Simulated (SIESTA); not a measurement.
# LiO8 (C2) in SIESTA: a series of runs, part 2 of 2

SIESTA 5.4.2. Earlier steps stand in the parts before.

### 4 Single point, LDA, 10.49 Å³/atom

Contents of LiO8.fdf:

```
SystemName                      LiO8
SystemLabel                     LiO8
NumberOfSpecies                 2
NumberOfAtoms                   9
%block ChemicalSpeciesLabel
  1   8 O
  2   3 Li
%endblock ChemicalSpeciesLabel

LatticeConstant                 1.0 Ang
%block LatticeVectors
     3.9892603724    -2.9859324696     0.0000000000
     3.9892603724     2.9859324696     0.0000000000
    -2.9160305778     0.0000000000     3.9620486371
%endblock LatticeVectors
AtomicCoordinatesFormat         Fractional
%block AtomicCoordinatesAndAtomicSpecies
     0.8333650000     0.8806120000     0.1503770000  1  O
     0.1193880000     0.1666350000     0.8496230000  1  O
     0.7318020000     0.7633430000     0.8401620000  1  O
     0.2366570000     0.2681980000     0.1598380000  1  O
     0.3241860000     0.7981550000     0.1553680000  1  O
     0.2018450000     0.6758140000     0.8446320000  1  O
     0.6823330000     0.2110400000     0.8476550000  1  O
     0.7889600000     0.3176670000     0.1523450000  1  O
     0.2481310000     0.7518690000     0.5000000000  2  Li
%endblock AtomicCoordinatesAndAtomicSpecies

%block kgrid.MonkhorstPack
    4   0   0  0.0
    0   4   0  0.0
    0   0   5  0.0
%endblock kgrid.MonkhorstPack
XC.Functional                   LDA
XC.Authors                      PW92
PAO.BasisSize                   DZP
PAO.EnergyShift                 0.003 Ry
Mesh.Cutoff                     800 Ry
OccupationFunction              FD
ElectronicTemperature           0.05 eV
MaxSCFIterations                120
SCF.MustConverge                false
SCF.Mixer.Method                Pulay
SCF.Mixer.Weight                0.25
SCF.Mixer.History               8
SCF.DM.Tolerance                5.0e-05
SCF.H.Tolerance                 1.0e-03 eV
WriteForces                     true
Charge.Mulliken                 end
%block PAO.PolarizationScheme
  Li non-perturbative
%endblock PAO.PolarizationScheme
%block PAO.Basis
  Li 3
  n=1 0 2
    2.805 0.000
  n=2 0 2
    9.500 0.000
  n=2 1 1
    9.500
%endblock PAO.Basis
```

On the command line:

```bash
$ siesta < LiO8.fdf > LiO8.out 2>&1
```

Wall time 60 s (1 thread of Arm Neoverse V2, shared host); peak memory 0.41 GiB.

Results (log left out):

* Free energy: -3770.1311 eV
* Pressure: -1.7 GPa
* Largest force: 1.243 eV/Å
* Band gap on the k mesh: none (metal or under the smearing width)

Caveat: the basis of atomic orbitals isn't converged, which shifts pressures, moduli and gaps; an odd number of electrons without spin polarisation forces a metal; a magnetic or distorted state may lie lower.

### 5 Single point, LDA, 10.71 Å³/atom

Edit LiO8.fdf of step 4 so:

```diff
@@ -11,5 +11,5 @@
 %block LatticeVectors
-     3.9892603724    -2.9859324696     0.0000000000
-     3.9892603724     2.9859324696     0.0000000000
-    -2.9160305778     0.0000000000     3.9620486371
+     4.0173546809    -3.0069608559     0.0000000000
+     4.0173546809     3.0069608559     0.0000000000
+    -2.9365666810     0.0000000000     3.9899513073
 %endblock LatticeVectors
```

On the command line:

```bash
$ siesta LiO8.fdf > LiO8.out 2>&1
```

Run time: 58 s. Hardware: 1 thread of Arm Neoverse V2, shared host; peak memory 0.41 GiB.

The run converged. Its results:

* Free energy: -3770.0949 eV
* Pressure: -4.0 GPa
* Largest force: 0.608 eV/Å
* Band gap on the k mesh: none (metal or under the smearing width)

Caveat: the basis of atomic orbitals isn't converged, which shifts pressures, moduli and gaps; an odd number of electrons without spin polarisation forces a metal; a magnetic or distorted state may lie lower.

### 6 Single point, LDA, 10.93 Å³/atom

Edit LiO8.fdf of step 5 so:

```diff
@@ -11,5 +11,5 @@
 %block LatticeVectors
-     4.0173546809    -3.0069608559     0.0000000000
-     4.0173546809     3.0069608559     0.0000000000
-    -2.9365666810     0.0000000000     3.9899513073
+     4.0450614508    -3.0276991723     0.0000000000
+     4.0450614508     3.0276991723     0.0000000000
+    -2.9568195050     0.0000000000     4.0174690825
 %endblock LatticeVectors
```

Potentials or basis: PseudoDojo 0.4 standard (LDA files), DZP (energy shift 0.003 Ry; two zetas on semicore shells).

On the command line:

```bash
$ siesta < LiO8.fdf > LiO8.out 2>&1
```

It took 56 s on 1 thread of Arm Neoverse V2, shared host; peak memory 0.41 GiB.

Results (log left out):

```
Free energy            : -3770.0310 eV
Pressure               : -6.1 GPa
Largest force          : 0.143 eV/Å
Band gap on the k mesh : none (metal or under the smearing width)
```

Caveat: the basis of atomic orbitals isn't converged, which shifts pressures, moduli and gaps; an odd number of electrons without spin polarisation forces a metal; a magnetic or distorted state may lie lower.

### 7 Single point, LDA, 11.16 Å³/atom

Edit LiO8.fdf of step 6 so:

```diff
@@ -11,5 +11,5 @@
 %block LatticeVectors
-     4.0450614508    -3.0276991723     0.0000000000
-     4.0450614508     3.0276991723     0.0000000000
-    -2.9568195050     0.0000000000     4.0174690825
+     4.0723937762    -3.0481572197     0.0000000000
+     4.0723937762     3.0481572197     0.0000000000
+    -2.9767986212     0.0000000000     4.0446149673
 %endblock LatticeVectors
```

On the command line:

```bash
$ siesta LiO8.fdf > LiO8.out 2>&1
```

It took 54 s on 1 thread of Arm Neoverse V2, shared host; peak memory 0.4 GiB.

It converged, with:

* Free energy: -3769.9425 eV
* Pressure: -8.0 GPa
* Largest force: 0.583 eV/Å
* Band gap on the k mesh: none (metal or under the smearing width)

Caveat: the basis of atomic orbitals isn't converged, which shifts pressures, moduli and gaps; an odd number of electrons without spin polarisation forces a metal; a magnetic or distorted state may lie lower.

### 8 Single point, LDA, 11.38 Å³/atom

Edit LiO8.fdf of step 7 so:

```diff
@@ -11,5 +11,5 @@
 %block LatticeVectors
-     4.0723937762    -3.0481572197     0.0000000000
-     4.0723937762     3.0481572197     0.0000000000
-    -2.9767986212     0.0000000000     4.0446149673
+     4.0993640574    -3.0683442797     0.0000000000
+     4.0993640574     3.0683442797     0.0000000000
+    -2.9965130939     0.0000000000     4.0714012775
 %endblock LatticeVectors
```

On the command line:

```bash
$ siesta < LiO8.fdf > LiO8.out 2>&1
```

It took 52 s on 1 thread of Arm Neoverse V2, shared host; peak memory 0.4 GiB.

It converged, with:

```
Free energy            : -3769.8320 eV
Pressure               : -9.6 GPa
Largest force          : 1.095 eV/Å
Band gap on the k mesh : none (metal or under the smearing width)
```

Caveat: the basis of atomic orbitals isn't converged, which shifts pressures, moduli and gaps; an odd number of electrons without spin polarisation forces a metal; a magnetic or distorted state may lie lower.

### 9 Single point, LDA, 11.60 Å³/atom

Edit LiO8.fdf of step 8 so:

```diff
@@ -11,5 +11,5 @@
 %block LatticeVectors
-     4.0993640574    -3.0683442797     0.0000000000
-     4.0993640574     3.0683442797     0.0000000000
-    -2.9965130939     0.0000000000     4.0714012775
+     4.1259840504    -3.0882691515     0.0000000000
+     4.1259840504     3.0882691515     0.0000000000
+    -3.0159715163     0.0000000000     4.0978396890
 %endblock LatticeVectors
```

Potentials or basis: PseudoDojo 0.4 standard (LDA files), DZP (energy shift 0.003 Ry; two zetas on semicore shells).

On the command line:

```bash
$ siesta < LiO8.fdf > LiO8.out 2>&1
```

It took 49 s on 1 thread of Arm Neoverse V2, shared host; peak memory 0.39 GiB.

It converged, with:

- Free energy: -3769.7018 eV
- Pressure: -11.1 GPa
- Largest force: 1.577 eV/Å
- Band gap on the k mesh: none (metal or under the smearing width)

Caveat: the basis of atomic orbitals isn't converged, which shifts pressures, moduli and gaps; an odd number of electrons without spin polarisation forces a metal; a magnetic or distorted state may lie lower.

### 10 Single point, LDA, 11.83 Å³/atom

Edit LiO8.fdf of step 9 so:

```diff
@@ -11,5 +11,5 @@
 %block LatticeVectors
-     4.1259840504    -3.0882691515     0.0000000000
-     4.1259840504     3.0882691515     0.0000000000
-    -3.0159715163     0.0000000000     4.0978396890
+     4.1522649122    -3.1079401860     0.0000000000
+     4.1522649122     3.1079401860     0.0000000000
+    -3.0351820439     0.0000000000     4.1239412824
 %endblock LatticeVectors
```

On the command line:

```bash
$ siesta < LiO8.fdf > LiO8.out 2>&1
```

It took 47 s on 1 thread of Arm Neoverse V2, shared host; peak memory 0.39 GiB.

It converged, with:

```
Free energy            : -3769.5540 eV
Pressure               : -12.4 GPa
Largest force          : 2.030 eV/Å
Band gap on the k mesh : none (metal or under the smearing width)
```

Caveat: the basis of atomic orbitals isn't converged, which shifts pressures, moduli and gaps; an odd number of electrons without spin polarisation forces a metal; a magnetic or distorted state may lie lower.

### 11 Equation of state, LDA

This step only gathers the single runs of the series.

Results:

* Equilibrium volume: 10.34 Å³/atom (rough: see the caveat)
* Bulk modulus at fixed shape and positions: 123 GPa (rough)

Energy against volume, from the lowest point:
```tsv
volume (Å³/atom)	energy (meV/atom)
10.488	0.00
10.711	4.03
10.934	11.12
11.157	20.96
11.380	33.23
11.603	47.70
11.827	64.12
```

Caveat: the minimum lies near or beyond the end of the volumes run; the cell was scaled at fixed shape and fractional positions, which overstates the stiffness of a crystal with free parameters, most of all of layers and chains; the basis of atomic orbitals isn't converged, which shifts pressures, moduli and gaps.

### 12 Overview

```csv
task,level,potentials or basis,k mesh,gap on the mesh (eV),pressure (GPa),largest force (eV/Å)
band structure,PBE,"PseudoDojo 0.4 standard (PBE files), DZP (energy shift 0.003 Ry; two zetas on semicore shells)",6 × 6 × 7,none,0.1,0.23
band structure,LDA,"PseudoDojo 0.4 standard (LDA files), DZP (energy shift 0.003 Ry; two zetas on semicore shells)",6 × 6 × 7,none,-7.9,0.57
equation of state,LDA,"PseudoDojo 0.4 standard (LDA files), DZP (energy shift 0.003 Ry; two zetas on semicore shells)",4 × 4 × 5,-,-,-
```

Alike in all rows: no spin polarisation; cell as given; smearing fermi-dirac 0.05 eV; grid cutoff 800 Ry; energy shift 0.003 Ry.

Caveats: the basis of atomic orbitals isn't converged, which shifts pressures, moduli and gaps; an odd number of electrons without spin polarisation forces a metal (some runs); a magnetic or distorted state may lie lower (some runs); the minimum lies near or beyond the end of the volumes run (some runs); the cell was scaled at fixed shape and fractional positions, which overstates the stiffness of a crystal with free parameters, most of all of layers and chains (some runs).

Absolute energies hang on the potentials; compare differences alone.
